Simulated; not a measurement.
**GeHSO (quartet): relaxing a cheap start**

Where does this start of GeHSO (quartet) end when it is relaxed?

Program: an electronic-structure code, Gaussian basis. Level of theory: UKS PBE0/def2-TZVP. These are calculated values, not measurements.

### Step 1. Starting geometry

4 atoms, charge 0, spin multiplicity 4.

Atoms are counted from 1 here; the program's logs count them from 0.

Bond lengths: O1–Ge2 1.840 Å, O1–H4 0.953 Å, Ge2–S3 2.360 Å. Angles: Ge2–O1–H4 119.4°, O1–Ge2–S3 101.0°.

Geometry (Å):

```xyz
4

O    -1.70620   -0.58063    0.00102
Ge   -0.26294    0.56140    0.00063
S     1.52836   -0.97517   -0.00201
H    -2.58802   -0.21999    0.00203
```

The start was built by rule and, where that kept it together, relaxed with GFN2-xTB. Sticks and bond lists go by distance. No spin-orbit coupling is included. 

### Step 2. Relaxation

The input, in.yaml:

```yaml
crystal:
  periodic: [false, false, false]
  atoms:
    - {symbol: O, position_ang: [-1.706200, -0.580629, 0.001019]}
    - {symbol: Ge, position_ang: [-0.262943, 0.561404, 0.000634]}
    - {symbol: S, position_ang: [1.528363, -0.975174, -0.002008]}
    - {symbol: H, position_ang: [-2.588024, -0.219991, 0.002030]}
basis:
  gaussian: {orbitals: def2-TZVP}
magnetization: {spin_polarized: true, initial_magnetization: 3}
hamiltonian: {xc: pbe0}
relax: {f_tol: 0.004, max_steps: 80}
```

Run with:

```bash
> dft run in.yaml --threads 1 --pin off --events-out ev --progress --plain --max-ram 2176MiB
```

Output, cut to the lines that bear on the results:

```text
Functional definition: PBE0
  name "PBE0"
  cite "Adamo & Barone, J. Chem. Phys. 110, 6158 (1999) doi:10.1063/1.478522"
  cite "Perdew, Burke & Ernzerhof, Phys. Rev. Lett. 77, 3865 (1996) doi:10.1103/PhysRevLett.77.3865"
  parent pbe
[...]
867 factors; their error is unknown
[...]
mean field -69402.46725262 eV, -2550.4936288517 hartree, gradient 9.4e-6 eV, S^2 3.763330; 4 other end points of the search recorded, 0 dependent functions left out
[...]
reference -69402.46727615 eV, -2550.4936297167 hartree; 30, 27 occupied and 92, 95 virtual orbitals, 867 factors
relax step   1: F+E_penalty+E_count = -69402.46725262 eV  Δ(F+E_penalty+E_count) = +0.000e0 eV  max|allowed force component| = 1.229e0 eV/Å  Δτ_max = 0.0000 Å  (167 SCF iters, accepted)
[...]
relax step   5: F+E_penalty+E_count = -69402.58647768 eV  Δ(F+E_penalty+E_count) = +8.580e-4 eV  max|allowed force component| = 2.224e-1 eV/Å  Δτ_max = 0.0129 Å  (54 SCF iters, rejected (line search))
[...]
relax step   9: F+E_penalty+E_count = -69402.62105666 eV  Δ(F+E_penalty+E_count) = -3.236e-2 eV  max|allowed force component| = 4.266e-1 eV/Å  Δτ_max = 0.2000 Å  (102 SCF iters, accepted)
[...]
relax step  13: F+E_penalty+E_count = -69402.68947596 eV  Δ(F+E_penalty+E_count) = -1.572e-2 eV  max|allowed force component| = 1.254e-1 eV/Å  Δτ_max = 0.1152 Å  (62 SCF iters, accepted)
[...]
relax step  17: F+E_penalty+E_count = -69402.69092252 eV  Δ(F+E_penalty+E_count) = -6.724e-5 eV  max|allowed force component| = 6.264e-3 eV/Å  Δτ_max = 0.0049 Å  (99 SCF iters, accepted)
[...]
relax step  18: F+E_penalty+E_count = -69402.69092422 eV  Δ(F+E_penalty+E_count) = -1.703e-6 eV  max|allowed force component| = 1.489e-3 eV/Å  Δτ_max = 0.0007 Å  (49 SCF iters, accepted)
867 factors; their error is unknown
[...]
mean field -69402.69092422 eV, -2550.5018486316 hartree, gradient 2.0e-6 eV, S^2 3.760984; 3 other end points of the search recorded, 0 dependent functions left out
[...]
reference -69402.69094741 eV, -2550.5018494839 hartree; 30, 27 occupied and 92, 95 virtual orbitals, 867 factors
Total energy: -69402.69094741 eV, -2550.5018494839 hartree
Atom 0 at    -1.901272    -0.362624     0.409290 Å, force    -0.000413     0.000012    -0.001489 eV/Å
Atom 1 at    -0.288530     0.400464     0.240138 Å, force     0.000723     0.000036     0.000139 eV/Å
Atom 2 at     1.549116    -0.914102    -0.226984 Å, force    -0.000632     0.000210     0.000113 eV/Å
Atom 3 at    -2.388118    -0.338129    -0.420769 Å, force     0.000322    -0.000258     0.001236 eV/Å
Dipole moment:    -0.081222     0.111027    -0.256023 e Å
```

It took 4 min on 1 thread of Intel Xeon Platinum 8488C, shared host; peak memory 0.47 GiB.

Step by step: (the energy doesn't fall at every step)

```csv
step,energy from step 1 (eV),largest force component (eV/Å)
1,0.0000,1.2292
2,-0.0895,0.4377
3,-0.1127,0.2607
4,-0.1201,0.1292
5,-0.1192,0.2224
6,-0.1209,0.0084
7,-0.1209,0.0027
8,-0.1214,0.0620
9,-0.1538,0.4266
10,0.1192,3.1685
11,-0.1802,0.3732
12,-0.2065,0.2898
13,-0.2222,0.1254
14,-0.2209,0.3780
15,-0.2235,0.0327
16,-0.2236,0.0129
17,-0.2237,0.0063
18,-0.2237,0.0015
```

The force was under the threshold of 0.004 eV/Å already at step 7, but the program went on to step 18.

Close pairs (by a distance rule), those that changed most:

| bond | before (Å) | after (Å) | change (Å) |
| --- | --- | --- | --- |
| Ge2–S3 | 2.360 | 2.307 | -0.053 |
| O1–Ge2 | 1.840 | 1.792 | -0.048 |
| O1–H4 | 0.953 | 0.963 | +0.010 |

Mulliken charges at the end point, from the report:

| atom | value (e) |
| --- | --- |
| O1 | -0.51 |
| Ge2 | 0.31 |
| S3 | -0.13 |
| H4 | 0.33 |

At the end: Bond lengths: O1–Ge2 1.792 Å, O1–H4 0.963 Å, Ge2–S3 2.307 Å. Angles: Ge2–O1–H4 111.3°, O1–Ge2–S3 119.6°.

### Step 3. What came out

```
                  quantity           value
                     steps              18
             energy gained        0.224 eV
shift from the start (rms)         0.380 Å
              total energy  -69402.6909 eV
             dipole moment          1.40 D
                      ⟨S²⟩           3.761
```

In words: The bonds of the start are those of the end. Ge2–S3 went from 2.360 to 2.307 Å. No vibrations were run, so this is a stationary point, not a proven minimum, and this spin need not be the ground state's.
